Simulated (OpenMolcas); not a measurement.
# Cr⁴⁺ among point charges: CASSCF and CASPT2 levels and susceptibility, part 2 of 2

How does a field of 5 point charges split the states of Cr⁴⁺, and what χT follows?

OpenMolcas 26.06; ANO-RCC-VDZP, DKH2, active space 2 electrons in 5 orbitals (3d), orbitals: per spin and parity. Surroundings: 5 point charges of -2.5 e arranged as a trigonal bipyramid (D3h), 2.1 Å from the ion, with the axial distance 1.911 Å. The steps go on from the part before.

### 6 CASPT2: IPEA 0.25, imaginary shift 0.1 (closed shells correlated: 3s 3p)

a.inp reads:

```
>>> COPY JOB001 $Project.JobIph
&CASPT2
Multistate=10 1 2 3 4 5 6 7 8 9 10
NoMult
Frozen=5
IPEA=0.25
Imaginary=0.1
MaxIter=60
WThr=0.0 0.3 0.05
PrWF=0.5
NoMix
>>> COPY JOB002 $Project.JobIph
&CASPT2
Multistate=15 1 2 3 4 5 6 7 8 9 10 11 12 13 14 15
NoMult
Frozen=5
IPEA=0.25
Imaginary=0.1
MaxIter=60
WThr=0.0 0.3 0.05
PrWF=0.5
NoMix
```

Output:

```text
Orbital specifications:
      -----------------------

      Symmetry species                           1
                                                 a
      Frozen orbitals                            5
      Inactive orbitals                          4
      Active orbitals                            5
      Secondary orbitals                        20
      Deleted orbitals                           0
      Number of basis functions                 34
Type of calculation                        SS-CASPT2
      Fock operator                              state-specific
      IPEA shift                                 0.25
      Real shift                                 0.00
      Imaginary shift                            0.10
      The input orbitals will be transformed to quasi-canonical
Reference energy:       -1059.1120858475
      E2 (Non-variational):      -0.2312787903
      Shift correction:          -0.0000667322
      E2 (Variational):          -0.2313455225
      Total energy:           -1059.3434313700
      Residual norm:              0.0000003190
      Reference weight:           0.96381
      Contributions to the CASPT2 correlation energy
      Active & Virtual Only:         -0.0035199817
      One Inactive Excited:          -0.0785826097
      Two Inactive Excited:          -0.1491761989
Reference energy:       -1059.1120720297
      E2 (Non-variational):      -0.2312886198
      Shift correction:          -0.0000666521
      E2 (Variational):          -0.2313552720
      Total energy:           -1059.3434273017
      Residual norm:              0.0000003210
      Reference weight:           0.96381
      Contributions to the CASPT2 correlation energy
      Active & Virtual Only:         -0.0035145643
      One Inactive Excited:          -0.0785980813
      Two Inactive Excited:          -0.1491759742
::    CASPT2 Root  1     Total energy:  -1059.34343137
::    CASPT2 Root  2     Total energy:  -1059.34342730
::    CASPT2 Root  3     Total energy:  -1059.33642282
::    CASPT2 Root  4     Total energy:  -1059.33236755
::    CASPT2 Root  5     Total energy:  -1059.33236764
::    CASPT2 Root  6     Total energy:  -1059.31510616
::    CASPT2 Root  7     Total energy:  -1059.31550773
::    CASPT2 Root  8     Total energy:  -1059.27595685
::    CASPT2 Root  9     Total energy:  -1059.24030837
::    CASPT2 Root 10     Total energy:  -1059.24030825
Orbital specifications:
      -----------------------

      Symmetry species                           1
                                                 a
      Frozen orbitals                            5
      Inactive orbitals                          4
      Active orbitals                            5
      Secondary orbitals                        20
      Deleted orbitals                           0
      Number of basis functions                 34
Type of calculation                        SS-CASPT2
      Fock operator                              state-specific
      IPEA shift                                 0.25
      Real shift                                 0.00
      Imaginary shift                            0.10
      The input orbitals will be transformed to quasi-canonical
Reference energy:       -1059.0367053008
      E2 (Non-variational):      -0.2432421723
      Shift correction:          -0.0000764706
      E2 (Variational):          -0.2433186429
      Total energy:           -1059.2800239437
      Residual norm:              0.0000002545
      Reference weight:           0.96085
      Contributions to the CASPT2 correlation energy
      Active & Virtual Only:         -0.0082583744
      One Inactive Excited:          -0.0783692188
      Two Inactive Excited:          -0.1566145791
Reference energy:       -1059.0367053005
      E2 (Non-variational):      -0.2432421490
      Shift correction:          -0.0000764715
      E2 (Variational):          -0.2433186204
      Total energy:           -1059.2800239209
      Residual norm:              0.0000002544
      Reference weight:           0.96085
      Contributions to the CASPT2 correlation energy
      Active & Virtual Only:         -0.0082583774
      One Inactive Excited:          -0.0783692069
      Two Inactive Excited:          -0.1566145646
::    CASPT2 Root  1     Total energy:  -1059.28002394
::    CASPT2 Root  2     Total energy:  -1059.28002392
::    CASPT2 Root  3     Total energy:  -1059.27919644
::    CASPT2 Root  4     Total energy:  -1059.26533244
::    CASPT2 Root  5     Total energy:  -1059.26547719
::    CASPT2 Root  6     Total energy:  -1059.25076733
::    CASPT2 Root  7     Total energy:  -1059.25089487
::    CASPT2 Root  8     Total energy:  -1059.24003608
::    CASPT2 Root  9     Total energy:  -1059.23999414
::    CASPT2 Root 10     Total energy:  -1059.22030273
::    CASPT2 Root 11     Total energy:  -1059.22043615
::    CASPT2 Root 12     Total energy:  -1059.19849188
::    CASPT2 Root 13     Total energy:  -1059.19849191
::    CASPT2 Root 14     Total energy:  -1059.19247647
::    CASPT2 Root 15     Total energy:  -1059.08159376
```

This run: 2.1 s of run time, 1 thread of Arm Neoverse V1, shared host.

SS-CASPT2: lowest energy less the reference's lowest, -0.2313 hartree; reference weights 0.955 to 0.966.

Spin-free states, with their symmetry labels:

| state | degeneracy | E (cm-1) | free-ion L (%) |
| --- | --- | --- | --- |
| 3A2 | 1 | 0 | F (100) |
| 3A1 | 1 | 1 | F (100) |
| 3A2 | 1 | 1538 | F (97) |
| 3E | 2 | 2428 | F (96) |
| 3E | 2 | 6173 | F (100) |
| 1E | 2 | 13916 | D (96) |
| 1A1 | 1 | 14098 | D (91) |
| 3A2 | 1 | 14809 | P (97) |
| 1E | 2 | 17125 | D (99) |
| 1E | 2 | 20323 | G (100) |
| 3E | 2 | 22633 | P (96) |
| 1A1 | 1 | 22693 | G (100) |
| 1A2 | 1 | 22702 | G (100) |
| 1E | 2 | 27009 | G (99) |
| 1E | 2 | 31811 | G (96) |
| 1A1 | 1 | 33131 | G (91) |
| 1A1 | 1 | 57467 | S (97) |

With spin-orbit coupling:

| E (cm-1) | Degeneracy | Label | 2S+1 | g |
| --- | --- | --- | --- | --- |
| 0 | 2 | E | 3 | 0.00 0.00 2.00 |
| 510 | 1 | A1 | 3 |  |
| 510 | 1 | A2 | 3 |  |
| 1020 | 2 | E | 3 | 0.00 0.00 10.00 |
| 1730 | 1 | A1 | 3 |  |
| 1900 | 2 | E | 3 | 0.00 0.00 3.72 |
| 2790 | 1 | A2 | 3 |  |
| 3060 | 2 | E | 3 | 0.00 0.00 2.26 |
| 3080 | 2 | E | 3 | 0.00 0.00 5.98 |
| 3100 | 1 | A1 | 3 |  |
| 6390 | 2 | E | 3 | 0.00 0.00 0.02 |
| 6740 | 2 | E | 3 | 0.00 0.00 4.01 |
| 7040 | 2 |  | 3 | 0.00 0.00 7.99 |
| 14340 | 2 | E | 1 | 0.00 0.00 2.21 |
| 14490 | 1 | A1 | 1 |  |
| 15450 | 2 | E | 3 | 0.00 0.00 3.78 |
| 15470 | 1 | A1 | 3 |  |
| 17620 | 2 | E | 1 | 0.00 0.00 4.01 |
| 20860 | 2 | E | 1 | 0.00 0.00 7.99 |
| 22990 | 1 | A2 | 3 |  |
| 23000 | 1 | A1 | 3 |  |
| 23170 | 2 | E | 3 | 0.00 0.00 2.00 |
| 23230 | 1 | A1 | 1 |  |
| 23240 | 1 | A2 | 1 |  |

Powder χT (cm³ K/mol): 0.13 at 2 K, 0.13 at 5 K, 0.14 at 10 K, 0.15 at 20 K, 0.19 at 50 K, 0.26 at 100 K, 0.33 at 150 K, 0.41 at 200 K, 0.50 at 250 K, 0.59 at 300 K.

### 7 The methods side by side

A. CASSCF
B. SS-CASPT2, IPEA 0.25, imaginary shift 0.1 (closed shells correlated: 3s 3p)

| method | ground state | first state of that spin (cm-1) | first gap with spin-orbit (cm-1) | χT at 300 K |
| --- | --- | --- | --- | --- |
| A | 3A2 | 3A1 3.033 | 509.9 | 0.59 |
| B | 3A2 | 3A1 0.8933 | 512.4 | 0.59 |

### 8 What came out

This closing draws on all 2 parts.

| quantity | value |
| --- | --- |
| method | SS-CASPT2, IPEA 0.25, imaginary shift 0.1 (closed shells correlated: 3s 3p) |
| spin-free ground state | 3A2, 1-fold in its orbital part |
| first state of the same spin within the active space | 3A1 at 0.893 cm⁻¹ |
| lowest level | 2-fold E, g = 0.00, 0.00, 2.00 |
| next level | 512.4 cm⁻¹ |
| χT at 300 K | 0.59 cm³ K/mol |
| effective moment at 300 K | 2.17 μB |

Cost by method:

| method | time of its own steps | time with the reference |
| --- | --- | --- |
| A. CASSCF | 4.9 s | 4.9 s |
| B. SS-CASPT2, IPEA 0.25, imaginary shift 0.1, +3s 3p | 2.1 s | 7 s |

Times are of one thread on a shared host.

**Reading.** The spin-free ground state (3A2) comes to 100 % from free-ion F terms and keeps the highest spin of the shell. χT at 300 K is 0.59, against 1.00 cm³ K/mol for the spin alone, so spin-orbit coupling lowers it. CASPT2 does not keep the components of a term degenerate, and the means are used. The field of point charges can differ much from that of real complexes. Point charges carry no covalency, so the field is a model and not that of real ligands.
